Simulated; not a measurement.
**GaAs: Al on a Ga site**

Aim: put Al on a Ga site into a supercell of GaAs, relax it, and see where its spin, its levels and any extra charge sit.

Method: DFT PBE, scalar-relativistic, plane waves, PAW.

### 1 The system as given

The structure is cubic, space group F-43m (No. 216). The conventional cell has a = 5.654 Å, b = 5.654 Å, c = 5.654 Å, α = 90.00°, β = 90.00°, γ = 90.00°. Ga (site symmetry -43m) is surrounded by 4 As at 2.45 Å. As (site symmetry -43m) is surrounded by 4 Ga at 2.45 Å.

As a file:

```
Ga As
1.0
     0.00000    8.48055    8.48055
     8.48055    0.00000    8.48055
     8.48055    8.48055    0.00000
Ga As
27 27
Cartesian
  0.0000 0.0000 0.0000
  2.8268 2.8268 0.0000
  5.6537 5.6537 0.0000
  2.8268 0.0000 2.8268
  5.6537 2.8268 2.8268
  8.4805 5.6537 2.8268
  5.6537 0.0000 5.6537
  8.4805 2.8268 5.6537
  11.3074 5.6537 5.6537
  0.0000 2.8268 2.8268
  2.8268 5.6537 2.8268
  5.6537 8.4805 2.8268
  2.8268 2.8268 5.6537
  5.6537 5.6537 5.6537
  8.4805 8.4805 5.6537
  5.6537 2.8268 8.4805
  8.4805 5.6537 8.4805
  11.3074 8.4805 8.4805
  0.0000 5.6537 5.6537
  2.8268 8.4805 5.6537
  5.6537 11.3074 5.6537
  2.8268 5.6537 8.4805
  5.6537 8.4805 8.4805
  8.4805 11.3074 8.4805
  5.6537 5.6537 11.3074
  8.4805 8.4805 11.3074
  11.3074 11.3074 11.3074
  1.4134 1.4134 1.4134
  4.2403 4.2403 1.4134
  7.0671 7.0671 1.4134
  4.2403 1.4134 4.2403
  7.0671 4.2403 4.2403
  9.8940 7.0671 4.2403
  7.0671 1.4134 7.0671
  9.8940 4.2403 7.0671
  12.7208 7.0671 7.0671
  1.4134 4.2403 4.2403
  4.2403 7.0671 4.2403
  7.0671 9.8940 4.2403
  4.2403 4.2403 7.0671
  7.0671 7.0671 7.0671
  9.8940 9.8940 7.0671
  7.0671 4.2403 9.8940
  9.8940 7.0671 9.8940
  12.7208 9.8940 9.8940
  1.4134 7.0671 7.0671
  4.2403 9.8940 7.0671
  7.0671 12.7208 7.0671
  4.2403 7.0671 9.8940
  7.0671 9.8940 9.8940
  9.8940 12.7208 9.8940
  7.0671 7.0671 12.7208
  9.8940 9.8940 12.7208
  12.7208 12.7208 12.7208
```

The runs take a perfect supercell of 54 atoms; the defect goes to fractional position (0.000, 0.000, 0.000).

### 2 The perfect supercell

File input.yaml:

```yaml
crystal:
  lattice:
    - [0.0, 8.48055, 8.48055]
    - [8.48055, 0.0, 8.48055]
    - [8.48055, 8.48055, 0.0]
  atoms:
    - { symbol: Ga, position: [0.0, 0.0, 0.0] }
    - { symbol: Ga, position: [0.0, 0.0, 0.333333] }
    - { symbol: Ga, position: [0.0, 0.0, 0.666667] }
    - { symbol: Ga, position: [0.0, 0.333333, 0.0] }
    - { symbol: Ga, position: [0.0, 0.333333, 0.333333] }
    - { symbol: Ga, position: [0.0, 0.333333, 0.666667] }
    - { symbol: Ga, position: [0.0, 0.666667, 0.0] }
    - { symbol: Ga, position: [0.0, 0.666667, 0.333333] }
    - { symbol: Ga, position: [0.0, 0.666667, 0.666667] }
    - { symbol: Ga, position: [0.333333, 0.0, 0.0] }
    - { symbol: Ga, position: [0.333333, 0.0, 0.333333] }
    - { symbol: Ga, position: [0.333333, 0.0, 0.666667] }
    - { symbol: Ga, position: [0.333333, 0.333333, 0.0] }
    - { symbol: Ga, position: [0.333333, 0.333333, 0.333333] }
    - { symbol: Ga, position: [0.333333, 0.333333, 0.666667] }
    - { symbol: Ga, position: [0.333333, 0.666667, 0.0] }
    - { symbol: Ga, position: [0.333333, 0.666667, 0.333333] }
    - { symbol: Ga, position: [0.333333, 0.666667, 0.666667] }
    - { symbol: Ga, position: [0.666667, 0.0, 0.0] }
    - { symbol: Ga, position: [0.666667, 0.0, 0.333333] }
    - { symbol: Ga, position: [0.666667, 0.0, 0.666667] }
    - { symbol: Ga, position: [0.666667, 0.333333, 0.0] }
    - { symbol: Ga, position: [0.666667, 0.333333, 0.333333] }
    - { symbol: Ga, position: [0.666667, 0.333333, 0.666667] }
    - { symbol: Ga, position: [0.666667, 0.666667, 0.0] }
    - { symbol: Ga, position: [0.666667, 0.666667, 0.333333] }
    - { symbol: Ga, position: [0.666667, 0.666667, 0.666667] }
    - { symbol: As, position: [0.083333, 0.083333, 0.083333] }
    - { symbol: As, position: [0.083333, 0.083333, 0.416667] }
    - { symbol: As, position: [0.083333, 0.083333, 0.75] }
    - { symbol: As, position: [0.083333, 0.416667, 0.083333] }
    - { symbol: As, position: [0.083333, 0.416667, 0.416667] }
    - { symbol: As, position: [0.083333, 0.416667, 0.75] }
    - { symbol: As, position: [0.083333, 0.75, 0.083333] }
    - { symbol: As, position: [0.083333, 0.75, 0.416667] }
    - { symbol: As, position: [0.083333, 0.75, 0.75] }
    - { symbol: As, position: [0.416667, 0.083333, 0.083333] }
    - { symbol: As, position: [0.416667, 0.083333, 0.416667] }
    - { symbol: As, position: [0.416667, 0.083333, 0.75] }
    - { symbol: As, position: [0.416667, 0.416667, 0.083333] }
    - { symbol: As, position: [0.416667, 0.416667, 0.416667] }
    - { symbol: As, position: [0.416667, 0.416667, 0.75] }
    - { symbol: As, position: [0.416667, 0.75, 0.083333] }
    - { symbol: As, position: [0.416667, 0.75, 0.416667] }
    - { symbol: As, position: [0.416667, 0.75, 0.75] }
    - { symbol: As, position: [0.75, 0.083333, 0.083333] }
    - { symbol: As, position: [0.75, 0.083333, 0.416667] }
    - { symbol: As, position: [0.75, 0.083333, 0.75] }
    - { symbol: As, position: [0.75, 0.416667, 0.083333] }
    - { symbol: As, position: [0.75, 0.416667, 0.416667] }
    - { symbol: As, position: [0.75, 0.416667, 0.75] }
    - { symbol: As, position: [0.75, 0.75, 0.083333] }
    - { symbol: As, position: [0.75, 0.75, 0.416667] }
    - { symbol: As, position: [0.75, 0.75, 0.75] }
basis:
  ecutwfc: 420
  fft_grid_basis: typed
kpoints:
  mp_grid: { grid: [1, 1, 1] }
hamiltonian:
  xc: pbe
  pseudopotentials: { kind: paw }
scf:
  occupations: { method: gaussian, width: 0.05 }
output:
  forces: true
  stress: false
  eigenvalues: true
  bader: false
  write_density: true
  volumetric_format: npy
```

Started as:

```console
> dft run input.yaml --threads 8 --pin off --max-ram 16384MiB --backend cpu --events-out ev --progress --plain --runs-dir out
```

The log of the run, cut to the lines that bear on the results:

```text
Warning: the atoms were moved onto the symmetric positions of the space group found under crystal.symmetry.tolerance 1.0e-5 (fractional; no operation is sought that the atoms, as they stand in a round, miss by more than twice it, and no atom is moved by as much as it), and the run uses [...]
Warning: RAYON_NUM_THREADS=8 ignored (pool sized by the plan → 8); use --threads N
[...]
Pseudopotentials: kind: paw
Pseudopotential: Ga, paw, valence charge 13, recommended cutoff 420 eV (normal), Ga.paw
Pseudopotential: As, paw, valence charge 15, recommended cutoff 420 eV (normal), As.paw
Functional definition: PBE
[...]
Crystal: 54 atoms, lattice volume = 1219.838 Å³
Basis set: ecut = 420 eV, 23829 PW (Γ), exchange–correlation on 162×162×162 points (8 copies of the dense FFT grid, shifted against one another)
[...]
k-points: 1
[...]
SCF iter   1: F=—  HF=-233260.003263 eV  |F-HF|=—  |Δ(HF+E_count)|=         —  Δρ=5.14e-3  dr2=3.65e-1  ethr=1.77e-3  ⟨swp⟩=5.0  Hψ=1490  notcnv=0  defer=27
[...]
SCF iter   9: F=-233259.910695 eV  HF=-233259.910695 eV  |F-HF|=5.23e-8  |Δ(HF+E_count)|=   3.62e-7  Δρ=2.11e-6  dr2=2.84e-8  ethr=1.32e-11  ⟨swp⟩=10.0  Hψ=1856  notcnv=0
[...]
SCF converged after 9 iterations
Free energy (F): -233259.910695 eV
[...]
E sigma→0 (E₀):  -233259.910695 eV
Fermi energy:    8.551590 eV
[...]
--- Forces (eV/Å), atoms counted from 1 ---
  atom   1  Ga    -0.00000000    -0.00000000     0.00000000
  atom   2  Ga    -0.00000000    -0.00000000     0.00000000
  atom   3  Ga    -0.00000000    -0.00000000     0.00000000
  atom   4  Ga    -0.00000000    -0.00000000     0.00000000
  atom   5  Ga    -0.00000000    -0.00000000     0.00000000
  atom   6  Ga    -0.00000000    -0.00000000    -0.00000000
  atom   7  Ga    -0.00000000    -0.00000000    -0.00000000
  atom   8  Ga    -0.00000000    -0.00000000    -0.00000000
[...]
--- Band table (eV) ---
[...]
```

It took 2.8 s on 8 threads of AMD EPYC 9R45 (Zen 5), shared host; peak memory 1.9 GiB.

### 3 Relaxing the defect cell


Changes to input.yaml since step 2:

```diff
@@ -6,3 +6,3 @@
   atoms:
-    - { symbol: Ga, position: [0.0, 0.0, 0.0] }
+    - { symbol: Al, position: [-0.0036826132, 0.0070999251, -0.0045081102], spin: 0.5 }
     - { symbol: Ga, position: [0.0, 0.0, 0.333333] }
@@ -33,5 +33,5 @@
     - { symbol: Ga, position: [0.666667, 0.666667, 0.666667] }
-    - { symbol: As, position: [0.083333, 0.083333, 0.083333] }
+    - { symbol: As, position: [0.0848265203, 0.0869105596, 0.0799735188], spin: 0.5 }
     - { symbol: As, position: [0.083333, 0.083333, 0.416667] }
-    - { symbol: As, position: [0.083333, 0.083333, 0.75] }
+    - { symbol: As, position: [0.0884250332, 0.0826624926, 0.7482388871], spin: 0.5 }
     - { symbol: As, position: [0.083333, 0.416667, 0.083333] }
@@ -39,3 +39,3 @@
     - { symbol: As, position: [0.083333, 0.416667, 0.75] }
-    - { symbol: As, position: [0.083333, 0.75, 0.083333] }
+    - { symbol: As, position: [0.0812055701, 0.7459775998, 0.0846868619], spin: 0.5 }
     - { symbol: As, position: [0.083333, 0.75, 0.416667] }
@@ -51,3 +51,3 @@
     - { symbol: As, position: [0.416667, 0.75, 0.75] }
-    - { symbol: As, position: [0.75, 0.083333, 0.083333] }
+    - { symbol: As, position: [0.750462006, 0.0798201918, 0.081502264], spin: 0.5 }
     - { symbol: As, position: [0.75, 0.083333, 0.416667] }
@@ -60,2 +60,4 @@
     - { symbol: As, position: [0.75, 0.75, 0.75] }
+magnetization:
+  spin_polarized: true
 basis:
@@ -73,5 +75,10 @@
   stress: false
-  eigenvalues: true
+  eigenvalues: false
   bader: false
-  write_density: true
+  write_density: false
   volumetric_format: npy
+  populations: true
+relax:
+  adjacent_minimum: "off"
+  max_steps: 25
+  f_tol: 0.05
```

Started as:

```console
> dft run input.yaml --threads 8 --pin off --max-ram 16384MiB --backend cpu --events-out ev --progress --plain --runs-dir out
```

The log of the run, cut to the lines that bear on the results:

```text
settings of this run that can trade accuracy for cost: output.eigenvalues: false. Do not mix this run's numbers with those of runs without the same settings; the input reference describes each key
Warning: RAYON_NUM_THREADS=8 ignored (pool sized by the plan → 8); use --threads N
[...]
Pseudopotentials: kind: paw
Pseudopotential: Al, paw, valence charge 3, recommended cutoff 420 eV (normal), Al.paw
Pseudopotential: Ga, paw, valence charge 13, recommended cutoff 420 eV (normal), Ga.paw
Pseudopotential: As, paw, valence charge 15, recommended cutoff 420 eV (normal), As.paw
[...]
WARN: the starting moments were not kept: the SCF closed with an absolute magnetisation of 5.4e-4 μB, where they sum to 2.5 μB in size (5 sites). That is at most 0.1 of that sum. Measured as dr2_m measures the in/out step, that magnetisation stands 3.5e-9 eV from none, at or under the [...]
    41     As     15.0735    -0.0000
    42     As     15.0724     0.0000
    43     As     15.0736    -0.0000
    44     As     15.0724    -0.0000
    45     As     15.1627    -0.0000
    46     As     15.0724     0.0000
    47     As     15.0724    -0.0000
    48     As     15.0724     0.0000
    49     As     15.0735    -0.0000
    50     As     15.0724     0.0000
    51     As     15.0724     0.0000
    52     As     15.0724     0.0000
    53     As     15.0729     0.0000
  spilling = 0.001441 (of n_electrons = 746.000000)
settings of this run that can trade accuracy for cost: output.eigenvalues: false. Do not mix this run's numbers with those of runs without the same settings; the input reference describes each key
```

Wall time 13 s (8 threads of AMD EPYC 9R45 (Zen 5), shared host); peak memory 3.1 GiB.

```csv
step,energy from step 1 (eV),largest force component (eV/Å)
1,0.000,0.788
2,-0.101,0.121
3,-0.108,0.001
```

[end of part 1 of 4]
